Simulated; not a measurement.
# As₂+ (doublet): one geometry, many settings

What do other methods and options give for As₂+ (doublet) at this geometry, and how long do they take?

Computed with an electronic-structure code, Gaussian basis. Level: the settings change from run to run.

11 further runs of the same task are left out: 5 that didn't finish, 6 set aside as unsound or not needed.

**1. The geometry**

The geometry is a PBE0/def2-TZVP stationary point (not a proven minimum) of the parent state, kept for this charge and spin. No spin-orbit coupling is included. The filled d shell of As may be among the frozen orbitals whatever the setting's name suggests; the logs give the count.

2 atoms, charge 1, spin multiplicity 2.

Atoms are counted from 1 here; the program's logs count them from 0.

Bond lengths: As1–As2 2.089 Å.

As a file:

| atom | x (Å) | y (Å) | z (Å) |
| --- | --- | --- | --- |
| As1 | 0.0000 | 0.0000 | 0.0000 |
| As2 | 0.0000 | 0.0000 | 2.0890 |

**2. CISD/aug-cc-pVDZ**

Contents of in.yaml:

```yaml
crystal:
  periodic: [false, false, false]
  atoms:
    - {symbol: As, position_ang: [0.000000, 0.000000, 0.000000]}
    - {symbol: As, position_ang: [0.000000, 0.000000, 2.089000]}
basis:
  gaussian: {orbitals: aug-cc-pVDZ}
total_charge: 1
magnetization: {spin_polarized: false, initial_magnetization: 1}
correlation: {active_space: {ras: {orbitals: [4, 1, 39], electrons: 9, max_holes: 2, max_particles: 2}, fixed_orbitals: true}}
```

The run is started by

```sh
$ dft run in.yaml --threads 1 --pin off --events-out ev --progress --plain --max-ram 2393MiB
```

Log:

```text
Functional definition: HF
  name "HF"
  cite "Fock, Z. Phys. 61, 126 (1930) doi:10.1007/BF01340294"
  parent pbe
  exchange = exact_x
  correlation = 0
852 factors; integrals over basis functions are off by at most 6.8e-4 eV
mean field evaluation 1: about -121579.9509 eV, gradient 9.0e0 eV
mean field evaluation 2: about -121579.9512 eV, gradient 9.0e0 eV
mean field evaluation 4: about -121580.3177 eV, gradient 5.8e-1 eV
mean field evaluation 8: about -121580.3220 eV, gradient 1.0e-6 eV
mean field evaluation 16: about -121581.3438 eV, gradient 3.0e-1 eV
mean field evaluation 32: about -121580.3220 eV, gradient 1.1e-6 eV
mean field -121581.35102104 eV, -4468.0322392236 hartree, gradient 8.2e-7 eV, S^2 0.750000; 10 other end points of the search recorded, 0 dependent functions left out
reference -121581.35102104 eV, -4468.0322392236 hartree; 33, 32 occupied and 39, 40 virtual orbitals, 852 factors
state -121586.24081138 eV, -4468.2119357041 hartree
Total energy: -121586.24081138 eV, -4468.2119357041 hartree
```

Run time: 22 s. Hardware: 1 thread of Intel Xeon at 2.50GHz, shared host.

From the report: 8,834 determinants.

**3. CASSCF(3,5)/cc-pVDZ**

Contents of in.yaml:

```yaml
crystal:
  periodic: [false, false, false]
  atoms:
    - {symbol: As, position_ang: [0.000000, 0.000000, 0.000000]}
    - {symbol: As, position_ang: [0.000000, 0.000000, 2.089000]}
basis:
  gaussian: {orbitals: cc-pVDZ, fitting: {mean_field: def2-universal-jkfit}}
total_charge: 1
magnetization: {spin_polarized: false, initial_magnetization: 1}
correlation: {active_space: {window: {electrons: 3, orbitals: 5}, states: [{multiplicity: 2, weights: [0.5, 1, 1, 1]}], root: 0}}
scf: {lower_state_search: off}
```

Same command.

Log, shortened:

```text
Functional definition: HF
  name "HF"
  cite "Fock, Z. Phys. 61, 126 (1930) doi:10.1007/BF01340294"
  parent pbe
[...]
532 factors; integrals over basis functions are off by at most 2.2e-3 eV
[...]
mean field -121580.24651161 eV, -4467.9916492507 hartree, gradient 3.0e-6 eV, S^2 0.750000; 0 other end points of the search recorded, 0 dependent functions left out
reference -121580.24651161 eV, -4467.9916492507 hartree; 33, 32 occupied and 21, 22 virtual orbitals, 532 factors
state -121582.15309782 eV, -4468.0617150016 hartree
state -121582.12915530 eV, -4468.0608351302 hartree
state -121579.19528791 eV, -4467.9530174922 hartree
state -121579.13916494 eV, -4467.9509550110 hartree
Total energy: -121582.15309782 eV, -4468.0617150016 hartree
Checks for a lower state left out: stability, starts, cluster_reference, orbital_swaps, neighbouring_geometries, increment
```

It took 8.5 s on 1 thread of Intel Xeon at 2.50GHz, shared host.

From the report: 50 determinants; active occupations (of the averaged states) 1.25, 1.11, 0.32, 0.32, 0.00.

**4. BCCD on ROHF/def2-SVP**

Contents of in.yaml:

```yaml
crystal:
  periodic: [false, false, false]
  atoms:
    - {symbol: As, position_ang: [0.000000, 0.000000, 0.000000]}
    - {symbol: As, position_ang: [0.000000, 0.000000, 2.089000]}
basis:
  gaussian: {orbitals: def2-SVP}
total_charge: 1
magnetization: {spin_polarized: false, initial_magnetization: 1}
correlation: {method: bccd, electrons: outside_noble_gas}
```

Launched as before.

Log, shortened:

```text
Functional definition: HF
  name "HF"
  cite "Fock, Z. Phys. 61, 126 (1930) doi:10.1007/BF01340294"
  parent pbe
[...]
629 factors; integrals over basis functions are off by at most 7.7e-4 eV
[...]
mean field -121567.68287313 eV, -4467.5299440525 hartree, gradient 7.0e-6 eV, S^2 0.750000; 10 other end points of the search recorded, 0 dependent functions left out
[...]
determinant -121567.68287313 eV, -4467.5299440525 hartree, with singles and doubles -121572.95460574 eV, -4467.7236766527 hartree
determinant -121566.67089937 eV, -4467.4927547028 hartree, with singles and doubles -121572.62569214 eV, -4467.7115893008 hartree
determinant -121567.68287313 eV, -4467.5299440525 hartree, with singles and doubles -121572.94324584 eV, -4467.7232591839 hartree
determinant -121566.67089937 eV, -4467.4927547028 hartree, with singles and doubles -121572.61031442 eV, -4467.7110241800 hartree
28 core orbitals not correlated: weight in the atoms' cores, before any rotation towards them, 1.000 or more for the frozen orbitals, at most 0.000 for the correlated occupied ones
reference -121567.68287313 eV, -4467.5299440525 hartree; 5, 4 occupied and 31, 32 virtual orbitals, 629 factors
second order -4.54932416 eV of doubles, -0.03476673 eV of singles
cycle   1  -5.24890581 eV  change    1.1e-2 eV  update   3.1e-3
[...]
cycle   6  -5.25034321 eV  change   -4.6e-6 eV  update   8.7e-6
Total energy: -121572.93321634 eV, -4467.7228906067 hartree
```

Wall time 32 s (1 thread of Intel Xeon at 2.50GHz, shared host).

From the report: correlation -5.2503 eV; largest double amplitude 0.15.

**5. CCSD on ROHF/cc-pVDZ**

Contents of in.yaml:

```yaml
crystal:
  periodic: [false, false, false]
  atoms:
    - {symbol: As, position_ang: [0.000000, 0.000000, 0.000000]}
    - {symbol: As, position_ang: [0.000000, 0.000000, 2.089000]}
basis:
  gaussian: {orbitals: cc-pVDZ}
total_charge: 1
magnetization: {spin_polarized: false, initial_magnetization: 1}
correlation: {method: ccsd, electrons: valence}
```

Launched as before.

Log, shortened:

```text
Functional definition: HF
  name "HF"
  cite "Fock, Z. Phys. 61, 126 (1930) doi:10.1007/BF01340294"
  parent pbe
[...]
658 factors; integrals over basis functions are off by at most 7.3e-4 eV
[...]
mean field -121581.23921929 eV, -4468.0281305852 hartree, gradient 2.2e-6 eV, S^2 0.750000; 10 other end points of the search recorded, 0 dependent functions left out
[...]
determinant -121581.23921929 eV, -4468.0281305852 hartree, with singles and doubles -121587.26451277 eV, -4468.2495560365 hartree
determinant -121580.24838073 eV, -4467.9917179398 hartree, with singles and doubles -121586.95291838 eV, -4468.2381051537 hartree
determinant -121581.23921929 eV, -4468.0281305852 hartree, with singles and doubles -121587.26446310 eV, -4468.2495542110 hartree
determinant -121580.24838073 eV, -4467.9917179398 hartree, with singles and doubles -121586.95280999 eV, -4468.2381011706 hartree
18 core orbitals not correlated: weight in the atoms' cores, before any rotation towards them, 1.000 or more for the frozen orbitals, at most 0.000 for the correlated occupied ones
reference -121581.23921929 eV, -4468.0281305852 hartree; 15, 14 occupied and 21, 22 virtual orbitals, 658 factors
second order -5.38085787 eV of doubles, -0.03544055 eV of singles
cycle   1  -6.02524405 eV  change   -2.5e-7 eV  update   6.3e-7
Total energy: -121587.26446335 eV, -4468.2495542201 hartree
```

Wall time 34 s (1 thread of Intel Xeon at 2.50GHz, shared host).

From the report: correlation -6.0252 eV; T1 0.010; largest double amplitude 0.15.

**6. NEVPT2(5,6)/cc-pVDZ**

Contents of in.yaml:

```yaml
crystal:
  periodic: [false, false, false]
  atoms:
    - {symbol: As, position_ang: [0.000000, 0.000000, 0.000000]}
    - {symbol: As, position_ang: [0.000000, 0.000000, 2.089000]}
basis:
  gaussian: {orbitals: cc-pVDZ, fitting: {mean_field: def2-universal-jkfit}}
total_charge: 1
magnetization: {spin_polarized: false, initial_magnetization: 1}
correlation: {method: sc_nevpt2, electrons: outside_noble_gas, active_space: {window: {electrons: 5, orbitals: 6}}}
```

The command is unchanged.

Log:

```text
Functional definition: HF
  name "HF"
  cite "Fock, Z. Phys. 61, 126 (1930) doi:10.1007/BF01340294"
  parent pbe
  exchange = exact_x
  correlation = 0
532 factors; integrals over basis functions are off by at most 2.2e-3 eV
mean field evaluation 1: about -121579.9460 eV, gradient 7.8e0 eV
mean field evaluation 2: about -121580.2167 eV, gradient 2.4e0 eV
mean field evaluation 4: about -121580.2464 eV, gradient 8.7e-2 eV
mean field evaluation 8: about -121580.3305 eV, gradient 6.6e-1 eV
mean field evaluation 16: about -121581.2372 eV, gradient 2.6e-6 eV
mean field evaluation 32: about -121580.0624 eV, gradient 5.6e0 eV
mean field -121581.23718272 eV, -4468.0280557425 hartree, gradient 2.2e-6 eV, S^2 0.750000; 10 other end points of the search recorded, 0 dependent functions left out
reference -121581.23718272 eV, -4468.0280557425 hartree; 33, 32 occupied and 21, 22 virtual orbitals, 532 factors
state -121582.81379097 eV, -4468.0859950269 hartree
state -121582.81379097 eV, -4468.0859950269 hartree; corrected -121585.96486908 eV, -4468.2017950118 hartree
Total energy: -121585.96486908 eV, -4468.2017950118 hartree
```

It took 23 s on 1 thread of Intel Xeon at 2.50GHz, shared host.

From the report: 38 determinants; active occupations 1.97, 1.90, 0.97, 0.10, 0.03, 0.03.

**7. CCSD(T) on ROHF/cc-pVDZ**

Contents of in.yaml:

```yaml
crystal:
  periodic: [false, false, false]
  atoms:
    - {symbol: As, position_ang: [0.000000, 0.000000, 0.000000]}
    - {symbol: As, position_ang: [0.000000, 0.000000, 2.089000]}
basis:
  gaussian: {orbitals: cc-pVDZ}
total_charge: 1
magnetization: {spin_polarized: false, initial_magnetization: 1}
correlation: {method: ccsd_t, electrons: outside_noble_gas}
scf: {lower_state_search: light}
```

Launched as before.

Log, shortened:

```text
Functional definition: HF
  name "HF"
  cite "Fock, Z. Phys. 61, 126 (1930) doi:10.1007/BF01340294"
  parent pbe
[...]
658 factors; integrals over basis functions are off by at most 7.3e-4 eV
[...]
mean field -121581.23921929 eV, -4468.0281305852 hartree, gradient 2.2e-6 eV, S^2 0.750000; 10 other end points of the search recorded, 0 dependent functions left out
[...]
determinant -121581.23921929 eV, -4468.0281305852 hartree, with singles and doubles -121586.41592736 eV, -4468.2183710979 hartree
determinant -121580.24838073 eV, -4467.9917179398 hartree, with singles and doubles -121586.10528698 eV, -4468.2069552745 hartree
determinant -121581.23921929 eV, -4468.0281305852 hartree, with singles and doubles -121586.41595141 eV, -4468.2183719815 hartree
determinant -121580.24838073 eV, -4467.9917179398 hartree, with singles and doubles -121586.10551216 eV, -4468.2069635496 hartree
28 core orbitals not correlated: weight in the atoms' cores, before any rotation towards them, 1.000 or more for the frozen orbitals, at most 0.000 for the correlated occupied ones
reference -121581.23921929 eV, -4468.0281305852 hartree; 5, 4 occupied and 21, 22 virtual orbitals, 658 factors
second order -4.47112263 eV of doubles, -0.03400624 eV of singles
cycle   1  -5.17674169 eV  change   -9.6e-6 eV  update   2.1e-6
cycle   2  -5.17674585 eV  change   -4.2e-6 eV  update   1.1e-6
perturbative correction -0.24784647 eV, -0.0091081899 hartree
Total energy: -121586.66381162 eV, -4468.2274806763 hartree
```

Run time: 32 s. Hardware: 1 thread of Intel Xeon at 2.50GHz, shared host.

From the report: correlation -5.4246 eV; T1 0.017; largest double amplitude 0.15.

**8. MRCISD+Q(1,4)/STO-3G**

Contents of in.yaml:

```yaml
crystal:
  periodic: [false, false, false]
  atoms:
    - {symbol: As, position_ang: [0.000000, 0.000000, 0.000000]}
    - {symbol: As, position_ang: [0.000000, 0.000000, 2.089000]}
basis:
  gaussian: {orbitals: STO-3G}
total_charge: 1
magnetization: {spin_polarized: false, initial_magnetization: 1}
hamiltonian: {pseudopotentials: {relativity: none}}
correlation: {method: fic_mrcisd_q, electrons: valence, active_space: {window: {electrons: 1, orbitals: 4}}}
```

The command is unchanged.

Log, shortened:

```text
Functional definition: HF
  name "HF"
  cite "Fock, Z. Phys. 61, 126 (1930) doi:10.1007/BF01340294"
  parent pbe
[...]
350 factors; integrals over basis functions are off by at most 1.0e-5 eV
[...]
mean field -120228.76008279 eV, -4418.3254390619 hartree, gradient 8.5e-7 eV, S^2 0.750000; 10 other end points of the search recorded, 0 dependent functions left out
reference -120228.76008279 eV, -4418.3254390619 hartree; 33, 32 occupied and 3, 4 virtual orbitals, 350 factors
state -120228.76008279 eV, -4418.3254390619 hartree
contracted CI cycle   1: correlation 0.00000000 eV, 0.0000000000 hartree, residual 8.30e0 eV
contracted CI cycle   2: correlation -2.15637646 eV, -0.0792453731 hartree, residual 2.26e0 eV
contracted CI cycle   3: correlation -2.41966621 eV, -0.0889210932 hartree, residual 6.71e-1 eV
contracted CI cycle   4: correlation -2.44336856 eV, -0.0897921384 hartree, residual 2.93e-1 eV
contracted CI cycle   5: correlation -2.44659513 eV, -0.0899107127 hartree, residual 9.95e-2 eV
contracted CI cycle   6: correlation -2.44693582 eV, -0.0899232329 hartree, residual 2.69e-2 eV
contracted CI cycle   7: correlation -2.44695693 eV, -0.0899240084 hartree, residual 1.05e-2 eV
contracted CI cycle   8: correlation -2.44696073 eV, -0.0899241481 hartree, residual 3.04e-3 eV
contracted CI cycle   9: correlation -2.44696107 eV, -0.0899241608 hartree, residual 1.08e-3 eV
state -120228.76008279 eV, -4418.3254390619 hartree; corrected -120231.46362972 eV, -4418.4247925790 hartree
Total energy: -120231.46362972 eV, -4418.4247925790 hartree
```

Wall time 9 s (1 thread of Intel Xeon at 2.50GHz, shared host).

From the report: 1 determinant; active occupations 1.00, 0.00, 0.00, 0.00.

**9. BCCD(T) on ROHF/cc-pVDZ**

Contents of in.yaml:

```yaml
crystal:
  periodic: [false, false, false]
  atoms:
    - {symbol: As, position_ang: [0.000000, 0.000000, 0.000000]}
    - {symbol: As, position_ang: [0.000000, 0.000000, 2.089000]}
basis:
  gaussian: {orbitals: cc-pVDZ}
total_charge: 1
magnetization: {spin_polarized: false, initial_magnetization: 1}
correlation: {method: bccd_t, electrons: valence, diis_vectors: 12}
```

The command is unchanged.

Log, shortened:

```text
Functional definition: HF
  name "HF"
  cite "Fock, Z. Phys. 61, 126 (1930) doi:10.1007/BF01340294"
  parent pbe
[...]
658 factors; integrals over basis functions are off by at most 7.3e-4 eV
[...]
mean field -121581.23921929 eV, -4468.0281305852 hartree, gradient 2.2e-6 eV, S^2 0.750000; 10 other end points of the search recorded, 0 dependent functions left out
[...]
determinant -121581.23921929 eV, -4468.0281305852 hartree, with singles and doubles -121587.26451277 eV, -4468.2495560365 hartree
determinant -121580.24838073 eV, -4467.9917179398 hartree, with singles and doubles -121586.95291838 eV, -4468.2381051537 hartree
determinant -121581.23921929 eV, -4468.0281305852 hartree, with singles and doubles -121587.26446310 eV, -4468.2495542110 hartree
determinant -121580.24838073 eV, -4467.9917179398 hartree, with singles and doubles -121586.95280999 eV, -4468.2381011706 hartree
18 core orbitals not correlated: weight in the atoms' cores, before any rotation towards them, 1.000 or more for the frozen orbitals, at most 0.000 for the correlated occupied ones
reference -121581.23921929 eV, -4468.0281305852 hartree; 15, 14 occupied and 21, 22 virtual orbitals, 658 factors
second order -5.38085787 eV of doubles, -0.03544055 eV of singles
cycle   1  -6.01108772 eV  change    1.4e-2 eV  update   3.1e-3
[...]
cycle   6  -6.01324181 eV  change   -2.9e-6 eV  update   8.3e-6
perturbative correction -0.30499054 eV, -0.0112081956 hartree
Total energy: -121587.55745165 eV, -4468.2603213415 hartree
```

It took 44 s on 1 thread of Intel Xeon at 2.50GHz, shared host.

From the report: correlation -6.3182 eV; largest double amplitude 0.15.

**10. BCCD(T)/cc-pVDZ**

Contents of in.yaml:

```yaml
crystal:
  periodic: [false, false, false]
  atoms:
    - {symbol: As, position_ang: [0.000000, 0.000000, 0.000000]}
    - {symbol: As, position_ang: [0.000000, 0.000000, 2.089000]}
basis:
  gaussian: {orbitals: cc-pVDZ}
total_charge: 1
magnetization: {spin_polarized: true, initial_magnetization: 1}
hamiltonian: {xc: {name: PBE0}}
correlation: {method: bccd_t, electrons: outside_noble_gas, diis_vectors: 2}
output: {forces: true}
```

Launched as before.

Log, shortened:

```text
Functional definition: PBE0
  name "PBE0"
  cite "Adamo & Barone, J. Chem. Phys. 110, 6158 (1999) doi:10.1063/1.478522"
  cite "Perdew, Burke & Ernzerhof, Phys. Rev. Lett. 77, 3865 (1996) doi:10.1103/PhysRevLett.77.3865"
  parent pbe
[...]
658 factors; integrals over basis functions are off by at most 7.3e-4 eV
[...]
mean field -121656.70806387 eV, -4470.8015594686 hartree, gradient 5.7e-7 eV, S^2 0.751897; 4 other end points of the search recorded, 0 dependent functions left out
28 core orbitals not correlated: weight in the atoms' cores, before any rotation towards them, 0.999 or more for the frozen orbitals, at most 0.000 for the correlated occupied ones
reference -121580.86667194 eV, -4468.0144397224 hartree; 5, 4 occupied and 21, 22 virtual orbitals, 658 factors
second order -4.68223454 eV of doubles, -0.15964759 eV of singles
cycle   1  -5.08237292 eV  change   -2.5e-1 eV  update   7.0e-2
[...]
cycle  15  -5.31467385 eV  change   -9.3e-8 eV  update   1.4e-7
perturbative correction -0.25727550 eV, -0.0094547002 hartree
[...]
Total energy: -121586.43862129 eV, -4468.2192050841 hartree
Atom 0 at     0.000000     0.000000     0.000000 Å, force    -0.000000    -0.000000    -3.998127 eV/Å
Atom 1 at     0.000000     0.000000     2.089000 Å, force     0.000000     0.000000     3.998127 eV/Å
Dipole moment:    -0.000000     0.000000     0.000000 e Å
```

Run time: 19 s. Hardware: 1 thread of Intel Xeon at 2.50GHz, shared host.

From the report: ⟨S²⟩ of the determinant 0.752 (pure doublet: 0.75); correlation -5.5719 eV; largest double amplitude 0.15.

**11. The runs in one table**

Where basis and cores are those of an earlier UCCSDT(Q)/cc-pVDZ run (-121586.7194 eV), and the state is the same kind, the miss against it is given.

| level | correlated | functions | energy (eV) | from UCCSDT(Q) (meV) | time |
| --- | --- | --- | --- | --- | --- |
| CISD/aug-cc-pVDZ | outside noble gas | 72 | -121586.2408 |  | 22 s |
| CASSCF(3,5)/cc-pVDZ (lowest root of an average) |  | 54 | -121582.1531 |  | 8.5 s |
| BCCD on ROHF/def2-SVP | outside noble gas | 64 | -121572.9332 |  | 32 s |
| CCSD on ROHF/cc-pVDZ | valence | 54 | -121587.2645 |  | 34 s |
| NEVPT2(5,6)/cc-pVDZ | outside noble gas | 54 | -121585.9649 | 754.5 | 23 s |
| CCSD(T) on ROHF/cc-pVDZ | outside noble gas | 54 | -121586.6638 | 55.6 | 32 s |
| MRCISD+Q(1,4)/STO-3G | valence | 36 | -120231.4636 |  | 9 s |
| BCCD(T) on ROHF/cc-pVDZ | valence | 54 | -121587.5575 |  | 44 s |
| BCCD(T)/cc-pVDZ (on PBE0 orbitals) | outside noble gas | 54 | -121586.4386 | 280.8 | 19 s |

**12. Outcome**

```
quantity                                                   value
    runs                                                       9
quickest  CASSCF(3,5)/cc-pVDZ (lowest root of an average), 8.5 s
 slowest                           BCCD(T) on ROHF/cc-pVDZ, 44 s
```

What this shows: Total energies in different bases, with other cores or another treatment of relativity can't be set against each other. BCCD(T) on ROHF/cc-pVDZ took 5 times as long as CASSCF(3,5)/cc-pVDZ (lowest root of an average); the jobs differ in more than the method. Among the correlated runs with a miss given, it spans +56 to +755 meV. Cores frozen from Kohn-Sham orbitals shift the total energy.
